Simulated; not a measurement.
# CoO: how settings move the results, part 2 of 4

This session on CoO sets out to test the mixing preconditioner, then sweep the SCF method.

DFT PBEsol, scalar-relativistic, plane waves, PAW.

### 4 Mixing preconditioner set to kerker-dos

Input file input.yaml:

```yaml
crystal:
  lattice:
    - [-1.5080001529, 1.5080001529, 2.1072499549]
    - [1.5080001529, -1.5080001529, 2.1072499549]
    - [1.5080001529, 1.5080001529, -2.1072499549]
  atoms:
    - { symbol: Co, position: [0.0, 0.0, 0.0], spin: 2.74 }
    - { symbol: O, position: [0.5, 0.5, 0.0], spin: 0.38 }
basis:
  ecutwfc: 420
kpoints:
  mp_grid: { grid: [20, 20, 20] }
hamiltonian:
  xc: pbesol
scf:
  occupations: { method: gaussian, width: 0.1 }
  mixing: { preconditioner: kerker_dos }
  max_iter: 120
  lower_state_search: "off"
  initial_density: { chi_scale: 0, normalization: atom }
output:
  forces: true
  stress: true
  eigenvalues: true
  populations: true
magnetization:
  spin_polarized: true
```

Command:

```console
$ dft run input.yaml --threads 1 --pin off --max-ram 2560MiB --backend cpu --events-out ev --progress --plain --runs-dir out
```

The program printed:

```text
Warning: RAYON_NUM_THREADS=1 ignored (pool sized by the plan → 1); use --threads N
Engine: dft, x86_64-unknown-linux-gnu
Pseudopotentials: kind: paw
Pseudopotential: Co, paw, valence charge 17, recommended cutoff 420 eV (normal), Co.paw
Pseudopotential: O, paw, valence charge 6, recommended cutoff 420 eV (normal), O.paw
Functional definition: PBEsol
  exchange = pbesol_x
  correlation = pbesol_c
Crystal: 2 atoms, lattice volume = 19.168 Å³
Basis set: ecut = 420 eV, 339 PW (Γ), exchange–correlation on 48×48×48 points (8 copies of the dense FFT grid, shifted against one another)
Bands: 18, of which v1, the nominal top of the filled ones, is band 12 counted from 1 (11 counted from 0)
Symmetry: 16 space group operations
Space group: I4/mmm (ITA 139), of the structure as read, at distance tolerance 2.7e-5 Å
Magnetic group: BNS 139.531 (UNI 1191), of the structure as read, at distance tolerance 2.7e-5 Å
k-points: 641 of 8000
Non-local potential: Co, projectors of the file, l = 0: 3, l = 1: 2, l = 2: 3, l = 3: 1
Non-local potential: O, projectors of the file, l = 0: 2, l = 1: 2, l = 2: 1
PAW form: soft (Blöchl's): semilocal exchange-correlation on the pseudo side does not see the compensation charge
PAW frozen core: Co, regenerated for the run's functional, and the local potential with it (the file was generated under x = pbe(κ = 0.804, μ = 0.2195149727645171), c = pbe(β = 0.06672455060314922))
PAW frozen core: O, regenerated for the run's functional, and the local potential with it (the file was generated under x = pbe(κ = 0.804, μ = 0.2195149727645171), c = pbe(β = 0.06672455060314922))
PAW one-centre angular grid: Co, 590 points (default); XC on 64 Gauss nodes
PAW one-centre angular grid: O, 110 points (default); XC on 64 Gauss nodes
Initial density: superposition of atomic densities (neutral atoms: chi_scale 0, normalization atom)
Starting moments: Σ|m| = 3.12 μB on 2 of 2 sites
Initial wavefunctions: pseudopotential atomic-orbital guess
Functional: x = pbesol(κ = 0.804, μ = 0.12345679012345678), c = pbesol(β = 0.046)
spin=Collinear: DOS-adaptive Kerker preconditioning applied to the charge; magnetization (m = ρ↑ − ρ↓) channel mixes plain (no charge-response kernel on spin).
SCF iter   1: F=—  HF=-5652.578799 eV  |F-HF|=—  |Δ(HF+E_count)|=         —  Δρ=8.42e-2 (↑6.29e-2 ↓8.42e-2)  dr2=2.31e0  dr2_m=4.28e-1  M=3.000 μB ∫|m|=3.002 μB  β_m=0.30  ethr=3.10e-3  ⟨swp⟩=4.4  Hψ=92712  notcnv=0
SCF iter   2: F=—  HF=-5652.515165 eV  |F-HF|=—  |Δ(HF+E_count)|=   6.36e-2  Δρ=6.52e-2 (↑4.91e-2 ↓6.52e-2)  dr2=1.63e0  dr2_m=2.17e-1  M=3.000 μB ∫|m|=3.005 μB  β_m=0.30  ethr=3.10e-3  ⟨swp⟩=2.0  Hψ=37378  notcnv=0  defer=723
SCF iter   3: F=—  HF=-5652.141996 eV  |F-HF|=—  |Δ(HF+E_count)|=   3.73e-1  Δρ=2.92e-2 (↑2.92e-2 ↓2.82e-2)  dr2=1.45e-1  dr2_m=4.51e-2  M=2.939 μB ∫|m|=2.942 μB  β_m=1.00  ethr=3.10e-3  ⟨swp⟩=2.1  Hψ=38273  notcnv=0  defer=723
SCF iter   4: F=—  HF=-5652.224132 eV  |F-HF|=—  |Δ(HF+E_count)|=   8.21e-2  Δρ=1.85e-2 (↑1.85e-2 ↓1.61e-2)  dr2=1.11e-1  dr2_m=1.05e-2  M=2.979 μB ∫|m|=2.993 μB  β_m=1.00  ethr=6.30e-4  ⟨swp⟩=2.1  Hψ=43076  notcnv=0  defer=1519
SCF iter   5: F=—  HF=-5652.222051 eV  |F-HF|=—  |Δ(HF+E_count)|=   2.08e-3  Δρ=4.97e-2 (↑1.85e-2 ↓4.97e-2)  dr2=3.92e-1  dr2_m=1.39e-1  M=2.731 μB ∫|m|=2.746 μB  β_m=0.30  ethr=4.81e-4  ⟨swp⟩=2.2  Hψ=36666  notcnv=0  defer=1519
SCF iter   6: F=—  HF=-5652.224838 eV  |F-HF|=—  |Δ(HF+E_count)|=   2.79e-3  Δρ=3.29e-2 (↑1.11e-2 ↓3.29e-2)  dr2=2.16e-1  dr2_m=4.45e-2  M=2.757 μB ∫|m|=2.772 μB  β_m=1.00  ethr=4.81e-4  ⟨swp⟩=1.0  Hψ=33376  notcnv=0  defer=1520
SCF iter   7: F=—  HF=-5652.250163 eV  |F-HF|=—  |Δ(HF+E_count)|=   2.53e-2  Δρ=1.52e-2 (↑1.52e-2 ↓7.72e-3)  dr2=3.05e-2  dr2_m=1.78e-2  M=2.832 μB ∫|m|=2.847 μB  β_m=0.30  ethr=4.81e-4  ⟨swp⟩=2.0  Hψ=26837  notcnv=0  defer=1520
SCF iter   8: F=—  HF=-5652.252412 eV  |F-HF|=—  |Δ(HF+E_count)|=   2.25e-3  Δρ=1.35e-2 (↑1.31e-2 ↓1.35e-2)  dr2=3.97e-3  dr2_m=2.92e-2  M=2.884 μB ∫|m|=2.900 μB  β_m=1.00  ethr=1.33e-4  ⟨swp⟩=1.5  Hψ=31132  notcnv=0  defer=1522
SCF iter   9: F=—  HF=-5652.256518 eV  |F-HF|=—  |Δ(HF+E_count)|=   4.11e-3  Δρ=3.75e-3 (↑3.75e-3 ↓3.54e-3)  dr2=2.05e-3  dr2_m=1.42e-3  M=2.904 μB ∫|m|=2.919 μB  β_m=0.30  ethr=1.73e-5  ⟨swp⟩=2.0  Hψ=45216  notcnv=0  defer=1536
SCF iter  10: F=—  HF=-5652.258001 eV  |F-HF|=—  |Δ(HF+E_count)|=   1.48e-3  Δρ=7.60e-3 (↑4.05e-3 ↓7.60e-3)  dr2=3.52e-3  dr2_m=5.34e-3  M=2.935 μB ∫|m|=2.951 μB  β_m=1.00  ethr=8.93e-6  ⟨swp⟩=2.4  Hψ=30891  notcnv=0  defer=1536
SCF iter  11: F=—  HF=-5652.259229 eV  |F-HF|=—  |Δ(HF+E_count)|=   1.23e-3  Δρ=6.82e-3 (↑2.37e-3 ↓6.82e-3)  dr2=5.46e-3  dr2_m=1.61e-3  M=2.911 μB ∫|m|=2.927 μB  β_m=0.30  ethr=8.93e-6  ⟨swp⟩=2.0  Hψ=40834  notcnv=0  defer=1536
SCF iter  12: F=—  HF=-5652.260548 eV  |F-HF|=—  |Δ(HF+E_count)|=   1.32e-3  Δρ=1.97e-3 (↑1.37e-3 ↓1.97e-3)  dr2=8.19e-4  dr2_m=3.34e-5  M=2.927 μB ∫|m|=2.943 μB  β_m=0.30  ethr=8.93e-6  ⟨swp⟩=2.0  Hψ=34886  notcnv=0  defer=1537
SCF iter  13: F=—  HF=-5652.260225 eV  |F-HF|=—  |Δ(HF+E_count)|=   3.23e-4  Δρ=1.23e-3 (↑1.20e-3 ↓1.23e-3)  dr2=1.71e-5  dr2_m=2.42e-4  M=2.938 μB ∫|m|=2.954 μB  β_m=1.00  ethr=3.56e-6  ⟨swp⟩=2.0  Hψ=34291  notcnv=0  defer=1537
SCF iter  14: F=—  HF=-5652.260998 eV  |F-HF|=—  |Δ(HF+E_count)|=   7.73e-4  Δρ=7.82e-4 (↑6.31e-4 ↓7.82e-4)  dr2=4.74e-5  dr2_m=6.83e-5  M=2.944 μB ∫|m|=2.960 μB  β_m=1.00  ethr=7.42e-8  ⟨swp⟩=2.0  Hψ=32647  notcnv=0  defer=1537
SCF iter  15: F=—  HF=-5652.261580 eV  |F-HF|=—  |Δ(HF+E_count)|=   5.83e-4  Δρ=8.36e-4 (↑2.26e-4 ↓8.36e-4)  dr2=1.41e-4  dr2_m=2.62e-5  M=2.941 μB ∫|m|=2.957 μB  β_m=0.30  ethr=7.42e-8  ⟨swp⟩=2.0  Hψ=36621  notcnv=0  defer=1537
Mixer restart at iter 15: flushing history
spin-set hold released at iteration 15 (site moments contracting): the magnetisation degrees of freedom join the quasi-Newton model from the next iteration; the mixer history was flushed
SCF iter  16: F=—  HF=-5652.261797 eV  |F-HF|=—  |Δ(HF+E_count)|=   2.16e-4  Δρ=3.33e-4 (↑2.93e-4 ↓3.33e-4)  dr2=3.53e-5  dr2_m=6.15e-6  M=2.944 μB ∫|m|=2.961 μB  β_m=0.65  ethr=7.42e-8  ⟨swp⟩=2.1  Hψ=29993  notcnv=0  defer=1537
SCF iter  17: F=—  HF=-5652.262092 eV  |F-HF|=—  |Δ(HF+E_count)|=   2.95e-4  Δρ=8.50e-4 (↑5.74e-4 ↓8.50e-4)  dr2=3.23e-5  dr2_m=8.06e-5  M=2.953 μB ∫|m|=2.969 μB  β_m=0.82  ethr=7.42e-8  ⟨swp⟩=2.0  Hψ=36599  notcnv=0  defer=1537
SCF iter  18: F=—  HF=-5652.262128 eV  |F-HF|=—  |Δ(HF+E_count)|=   3.59e-5  Δρ=6.22e-4 (↑1.78e-4 ↓6.22e-4)  dr2=7.27e-5  dr2_m=1.55e-5  M=2.956 μB ∫|m|=2.973 μB  β_m=0.71  ethr=7.42e-8  ⟨swp⟩=2.0  Hψ=36064  notcnv=0  defer=1537
SCF iter  19: F=—  HF=-5652.262113 eV  |F-HF|=—  |Δ(HF+E_count)|=   1.42e-5  Δρ=1.19e-4 (↑1.19e-4 ↓1.16e-4)  dr2=9.26e-6  dr2_m=2.30e-7  M=2.956 μB ∫|m|=2.973 μB  β_m=0.85  ethr=7.42e-8  ⟨swp⟩=2.3  Hψ=36683  notcnv=0  defer=1537
SCF iter  20: F=—  HF=-5652.262115 eV  |F-HF|=—  |Δ(HF+E_count)|=   1.39e-6  Δρ=1.06e-4 (↑6.23e-5 ↓1.06e-4)  dr2=1.59e-6  dr2_m=3.40e-7  M=2.956 μB ∫|m|=2.972 μB  β_m=0.93  ethr=4.03e-8  ⟨swp⟩=2.1  Hψ=28986  notcnv=0  defer=1537
SCF iter  21: F=—  HF=-5652.262115 eV  |F-HF|=—  |Δ(HF+E_count)|=   3.66e-7  Δρ=4.63e-5 (↑3.26e-5 ↓4.63e-5)  dr2=4.43e-7  dr2_m=3.33e-8  M=2.955 μB ∫|m|=2.972 μB  β_m=0.96  ethr=6.90e-9  ⟨swp⟩=2.1  Hψ=36473  notcnv=0  defer=1537
SCF iter  22: F=—  HF=-5652.262115 eV  |F-HF|=—  |Δ(HF+E_count)|=   7.24e-9  Δρ=3.20e-5 (↑1.39e-5 ↓3.20e-5)  dr2=2.55e-7  dr2_m=3.41e-8  M=2.955 μB ∫|m|=2.972 μB  β_m=0.98  ethr=1.93e-9  ⟨swp⟩=2.1  Hψ=33162  notcnv=0  defer=1537
SCF iter  23: F=-5652.262115 eV  HF=-5652.262115 eV  |F-HF|=1.33e-8  |Δ(HF+E_count)|=   1.19e-8  Δρ=9.09e-6 (↑6.78e-6 ↓9.09e-6)  dr2=3.68e-8  dr2_m=8.08e-10  M=2.955 μB ∫|m|=2.972 μB  ethr=4.35e-10  ⟨swp⟩=7.0  Hψ=84842  notcnv=0
SCF 1 converged in 23 iterations: F = -5652.262115 eV  dr2 = 3.68e-8
SCF converged after 23 iterations
Magnetization: 2.9554 μB (12.9777 up, 10.0223 down)
Absolute magnetization: 2.9722 μB (∫|ρ↑−ρ↓|, with the PAW one-centre terms)
Spin contamination: 0.0075 ħ² per cell (⟨S²⟩ above its minimum at these occupations)
Per-site moments (μB) at R_I (Å): [(2.49145539325191, 0.8692406063962499), (0.3409338701493621, 0.8692406063962499)]
Free energy (F): -5652.262115 eV
Harris-Foulkes:  -5652.262115 eV  (|F-HF|=1.33e-8)
Internal energy: -5652.242838 eV  (E = F + TS)
E sigma→0 (E₀):  -5652.252476 eV
Entropy (-TS):   -0.019277 eV (-9.639 meV/atom)
Fermi energy:    13.972978 eV
--- Per-component energies (eV) ---
  E_band       = -303.911114
  E_kinetic    = 616.815987
  E_local      = -3419.513661  (includes V_loc(G=0)·N_el)
  E_nonlocal   = 515.681373
  E_hartree    = 1400.949225
  E_xc         = -226.205746
  E_vxc        = -292.216882  (∫ρ·V_xc dr)
  E_paw        = -1638.206027  (= ΣΔE_a)
  E_vpaw       = -526.587215  (= ΣTr[D̂ρ^β])
  E_aug_tail   = 0.002443  (compensation charges beyond the density's cutoff)
  E_ewald      = -2901.990140
  E_core_change = 0.223707  (= ΣΔE_core)
  E_smearing   = -0.019277  (= −TS)
  E_closure    = -0.000000  (closes the sum)
  Σ components = -5652.262115   (vs F -5652.262115, Δ=0.00e0)
--- Forces (eV/Å), atoms counted from 1 ---
  atom   1  Co     0.00000000     0.00000000     0.00000000
  atom   2  O     -0.00000000    -0.00000000     0.00000000
  max |Σ_I F_I| component: 3.16e-30 eV/Å
--- Stress (GPa, compression-positive) ---
       -9.223493       0.000000       0.000000
        0.000000      -9.223493       0.000000
        0.000000       0.000000      -8.871414
  P = ⅓ Tr σ = -9.1061 GPa (-91.061 kbar)
--- Band table (eV; the first three rows and the last of 1282) ---
  k-point 0 ↑: bands = ["-82.6724", "-46.1076", "-46.0523", "-46.0523", "-6.3993", "10.6281", "10.6408", "10.6435", "10.6658", "10.6658", "10.7426", "10.7426", "10.8400", "14.7612", "30.4273", "31.7966", "31.7966", "31.8344"]
  k-point 1 ↑: bands = ["-82.6723", "-46.1080", "-46.0532", "-46.0526", "-6.3637", "9.8517", "10.3606", "10.4210", "10.6513", "10.7203", "11.0166", "11.0912", "11.2875", "15.0193", "29.7214", "31.4876", "31.5029", "32.6853"]
  k-point 2 ↑: bands = ["-82.6720", "-46.1091", "-46.0559", "-46.0537", "-6.2609", "9.0092", "10.0712", "10.1341", "10.6556", "10.6760", "11.3225", "11.3938", "11.6987", "15.7131", "28.7547", "30.8215", "30.9065", "31.8821"]
  k-point 640 ↓: bands = ["-79.6308", "-43.1577", "-43.1090", "-43.1090", "-4.4498", "7.3538", "9.9540", "9.9540", "11.6455", "14.1342", "14.1342", "14.3508", "14.8083", "20.4602", "24.1598", "26.0307", "30.0421", "30.0421"]
--- Löwdin populations: 2 sites ---
  site symbol       q [e]    m [muB]
     0     Co     15.9203     2.5323
     1      O      6.9510     0.4296
  spilling = 0.005597 (of n_electrons = 23.000000)
```

Wall time 2 min (1 thread of Intel Xeon at 2.50GHz (Skylake/Cascade Lake), shared host); peak memory 0.61 GiB.

Result: -2826.1262 eV/atom at zero smearing, pressure -9.11 GPa and no gap on the mesh. Site moments in spheres: Co +2.49, O +0.34 μB; cell moment 2.96 μB.

### 5 Mixing preconditioner: local-kerker

input.yaml: that of step 4 with these lines changed.

```diff
@@ -16,3 +16,3 @@
   occupations: { method: gaussian, width: 0.1 }
-  mixing: { preconditioner: kerker_dos }
+  mixing: { preconditioner: local_kerker }
   max_iter: 120
```

Command:

```console
$ dft run input.yaml --threads 1 --pin off --max-ram 2560MiB --backend cpu --events-out ev --progress --plain --runs-dir out
```

The program printed:

```text
Warning: RAYON_NUM_THREADS=1 ignored (pool sized by the plan → 1); use --threads N
[... 7 set-up lines as earlier in the session ...]
Crystal: 2 atoms, lattice volume = 19.168 Å³
Basis set: ecut = 420 eV, 339 PW (Γ), exchange–correlation on 48×48×48 points (8 copies of the dense FFT grid, shifted against one another)
Bands: 18, of which v1, the nominal top of the filled ones, is band 12 counted from 1 (11 counted from 0)
[... 2 set-up lines as earlier in the session ...]
Magnetic group: BNS 139.531 (UNI 1191), of the structure as read, at distance tolerance 2.7e-5 Å
k-points: 641 of 8000
[... 8 set-up lines as earlier in the session ...]
Starting moments: Σ|m| = 3.12 μB on 2 of 2 sites
[... 2 set-up lines as earlier in the session ...]
spin=Collinear: local-Kerker preconditioning applied to the charge; magnetization (m = ρ↑ − ρ↓) channel mixes plain (no charge-response kernel on spin).
SCF iter   1: F=—  HF=-5652.578799 eV  |F-HF|=—  |Δ(HF+E_count)|=         —  Δρ=8.42e-2 (↑6.29e-2 ↓8.42e-2)  dr2=2.31e0  dr2_m=4.28e-1  M=3.000 μB ∫|m|=3.002 μB  β_m=0.30  ethr=3.10e-3  ⟨swp⟩=4.4  Hψ=92712  notcnv=0
SCF iter   2: F=—  HF=-5652.255535 eV  |F-HF|=—  |Δ(HF+E_count)|=   3.23e-1  Δρ=4.31e-2 (↑3.86e-2 ↓4.31e-2)  dr2=5.12e-1  dr2_m=1.65e-1  M=2.998 μB ∫|m|=3.000 μB  β_m=0.30  ethr=3.10e-3  ⟨swp⟩=2.0  Hψ=39385  notcnv=0  defer=1426
SCF iter   3: F=—  HF=-5652.196325 eV  |F-HF|=—  |Δ(HF+E_count)|=   5.92e-2  Δρ=2.48e-2 (↑1.66e-2 ↓2.48e-2)  dr2=5.49e-2  dr2_m=3.91e-2  M=2.912 μB ∫|m|=2.916 μB  β_m=0.30  ethr=2.23e-3  ⟨swp⟩=2.4  Hψ=36612  notcnv=0  defer=1445
SCF iter   4: F=—  HF=-5652.225170 eV  |F-HF|=—  |Δ(HF+E_count)|=   2.88e-2  Δρ=2.01e-2 (↑1.15e-2 ↓2.01e-2)  dr2=3.13e-2  dr2_m=3.78e-2  M=2.967 μB ∫|m|=2.973 μB  β_m=0.30  ethr=2.39e-4  ⟨swp⟩=2.4  Hψ=48247  notcnv=0  defer=1519
SCF iter   5: F=—  HF=-5652.239764 eV  |F-HF|=—  |Δ(HF+E_count)|=   1.46e-2  Δρ=1.16e-2 (↑7.17e-3 ↓1.16e-2)  dr2=1.14e-2  dr2_m=1.19e-2  M=2.907 μB ∫|m|=2.915 μB  β_m=0.30  ethr=1.36e-4  ⟨swp⟩=2.2  Hψ=35611  notcnv=0  defer=1519
SCF iter   6: F=—  HF=-5652.248057 eV  |F-HF|=—  |Δ(HF+E_count)|=   8.29e-3  Δρ=7.75e-3 (↑7.04e-3 ↓7.75e-3)  dr2=1.51e-4  dr2_m=9.52e-3  M=2.938 μB ∫|m|=2.948 μB  β_m=1.00  ethr=4.97e-5  ⟨swp⟩=1.4  Hψ=31419  notcnv=0  defer=1517
SCF iter   7: F=—  HF=-5652.254006 eV  |F-HF|=—  |Δ(HF+E_count)|=   5.95e-3  Δρ=1.67e-3 (↑9.51e-4 ↓1.67e-3)  dr2=1.07e-4  dr2_m=2.11e-4  M=2.937 μB ∫|m|=2.952 μB  β_m=1.00  ethr=6.58e-7  ⟨swp⟩=2.3  Hψ=41258  notcnv=0  defer=1518
SCF iter   8: F=—  HF=-5652.257398 eV  |F-HF|=—  |Δ(HF+E_count)|=   3.39e-3  Δρ=1.04e-3 (↑7.66e-4 ↓1.04e-3)  dr2=5.18e-5  dr2_m=8.11e-5  M=2.942 μB ∫|m|=2.958 μB  β_m=0.30  ethr=4.64e-7  ⟨swp⟩=2.0  Hψ=38095  notcnv=0  defer=1518
Mixer restart at iter 8: flushing history
spin-set hold released at iteration 8 (site moments contracting): the magnetisation degrees of freedom join the quasi-Newton model from the next iteration; the mixer history was flushed
SCF iter   9: F=—  HF=-5652.259566 eV  |F-HF|=—  |Δ(HF+E_count)|=   2.17e-3  Δρ=1.22e-3 (↑7.96e-4 ↓1.22e-3)  dr2=7.38e-5  dr2_m=1.28e-4  M=2.946 μB ∫|m|=2.962 μB  β_m=0.65  ethr=2.25e-7  ⟨swp⟩=2.0  Hψ=35994  notcnv=0  defer=1518
SCF iter  10: F=—  HF=-5652.262129 eV  |F-HF|=—  |Δ(HF+E_count)|=   2.56e-3  Δρ=8.52e-4 (↑4.47e-4 ↓8.52e-4)  dr2=1.49e-4  dr2_m=1.18e-5  M=2.952 μB ∫|m|=2.968 μB  β_m=0.61  ethr=2.25e-7  ⟨swp⟩=2.1  Hψ=37165  notcnv=0  defer=1518
SCF iter  11: F=—  HF=-5652.262115 eV  |F-HF|=—  |Δ(HF+E_count)|=   1.42e-5  Δρ=7.37e-4 (↑2.92e-4 ↓7.37e-4)  dr2=5.77e-5  dr2_m=3.80e-5  M=2.956 μB ∫|m|=2.972 μB  β_m=0.67  ethr=2.25e-7  ⟨swp⟩=2.0  Hψ=35797  notcnv=0  defer=1518
SCF iter  12: F=—  HF=-5652.262115 eV  |F-HF|=—  |Δ(HF+E_count)|=   2.61e-7  Δρ=2.46e-4 (↑2.15e-4 ↓2.46e-4)  dr2=6.42e-6  dr2_m=7.40e-6  M=2.955 μB ∫|m|=2.972 μB  β_m=0.73  ethr=2.25e-7  ⟨swp⟩=1.7  Hψ=24756  notcnv=0  defer=1518
SCF iter  13: F=—  HF=-5652.262115 eV  |F-HF|=—  |Δ(HF+E_count)|=   3.38e-7  Δρ=6.14e-5 (↑3.42e-5 ↓6.14e-5)  dr2=1.23e-7  dr2_m=3.49e-7  M=2.955 μB ∫|m|=2.972 μB  β_m=0.80  ethr=2.79e-8  ⟨swp⟩=2.4  Hψ=30648  notcnv=0  defer=1518
SCF iter  14: F=-5652.262115 eV  HF=-5652.262115 eV  |F-HF|=2.65e-9  |Δ(HF+E_count)|=   8.80e-8  Δρ=1.31e-5 (↑1.31e-5 ↓1.27e-5)  dr2=7.26e-9  dr2_m=2.42e-8  M=2.955 μB ∫|m|=2.972 μB  ethr=4.35e-10  ⟨swp⟩=8.8  Hψ=98586  notcnv=0
SCF 1 converged in 14 iterations: F = -5652.262115 eV  dr2 = 7.26e-9
SCF converged after 14 iterations
Magnetization: 2.9553 μB (12.9777 up, 10.0223 down)
Absolute magnetization: 2.9721 μB (∫|ρ↑−ρ↓|, with the PAW one-centre terms)
Spin contamination: 0.0075 ħ² per cell (⟨S²⟩ above its minimum at these occupations)
Per-site moments (μB) at R_I (Å): [(2.4913626630714627, 0.8692406063962499), (0.34090769309491586, 0.8692406063962499)]
Free energy (F): -5652.262115 eV
Harris-Foulkes:  -5652.262115 eV  (|F-HF|=2.65e-9)
Internal energy: -5652.242835 eV  (E = F + TS)
E sigma→0 (E₀):  -5652.252475 eV
Entropy (-TS):   -0.019281 eV (-9.640 meV/atom)
Fermi energy:    13.972723 eV
--- Per-component energies (eV) ---
  E_band       = -303.914936
  E_kinetic    = 616.815599
  E_local      = -3419.525789  (includes V_loc(G=0)·N_el)
  E_nonlocal   = 515.685164
  E_hartree    = 1400.959359
  E_xc         = -226.205336
  E_vxc        = -292.216343  (∫ρ·V_xc dr)
  E_paw        = -1638.207842  (= ΣΔE_a)
  E_vpaw       = -526.591000  (= ΣTr[D̂ρ^β])
  E_aug_tail   = 0.002443  (compensation charges beyond the density's cutoff)
  E_ewald      = -2901.990140
  E_core_change = 0.223707  (= ΣΔE_core)
  E_smearing   = -0.019281  (= −TS)
  E_closure    = 0.000000  (closes the sum)
  Σ components = -5652.262115   (vs F -5652.262115, Δ=0.00e0)
--- Forces (eV/Å), atoms counted from 1 ---
  atom   1  Co     0.00000000    -0.00000000     0.00000000
  atom   2  O     -0.00000000    -0.00000000     0.00000000
  max |Σ_I F_I| component: 3.55e-30 eV/Å
--- Stress (GPa, compression-positive) ---
       -9.224678      -0.000000       0.000000
       -0.000000      -9.224678      -0.000000
       -0.000000      -0.000000      -8.872744
  P = ⅓ Tr σ = -9.1074 GPa (-91.074 kbar)
--- Band table (eV; the first three rows and the last of 1282) ---
  k-point 0 ↑: bands = ["-82.6726", "-46.1076", "-46.0525", "-46.0525", "-6.3993", "10.6281", "10.6406", "10.6434", "10.6657", "10.6657", "10.7426", "10.7426", "10.8396", "14.7612", "30.4272", "31.7965", "31.7965", "31.8343"]
  k-point 1 ↑: bands = ["-82.6725", "-46.1080", "-46.0535", "-46.0529", "-6.3637", "9.8516", "10.3606", "10.4209", "10.6511", "10.7202", "11.0166", "11.0910", "11.2874", "15.0192", "29.7213", "31.4874", "31.5029", "32.6853"]
  k-point 2 ↑: bands = ["-82.6722", "-46.1091", "-46.0561", "-46.0539", "-6.2609", "9.0091", "10.0712", "10.1340", "10.6556", "10.6759", "11.3225", "11.3936", "11.6986", "15.7131", "28.7546", "30.8213", "30.9065", "31.8821"]
  k-point 640 ↓: bands = ["-79.6312", "-43.1580", "-43.1094", "-43.1094", "-4.4500", "7.3537", "9.9539", "9.9539", "11.6453", "14.1339", "14.1339", "14.3504", "14.8081", "20.4601", "24.1597", "26.0306", "30.0420", "30.0420"]
--- Löwdin populations: 2 sites ---
  site symbol       q [e]    m [muB]
     0     Co     15.9203     2.5322
     1      O      6.9509     0.4296
  spilling = 0.005597 (of n_electrons = 23.000000)
```

It took 77 s on 1 thread of Intel Xeon at 2.50GHz (Skylake/Cascade Lake), shared host; peak memory 0.61 GiB.

Result: -2826.1262 eV/atom at zero smearing, pressure -9.11 GPa and no gap on the mesh. Site moments in spheres: Co +2.49, O +0.34 μB; cell moment 2.96 μB.

[end of part 2 of 4]
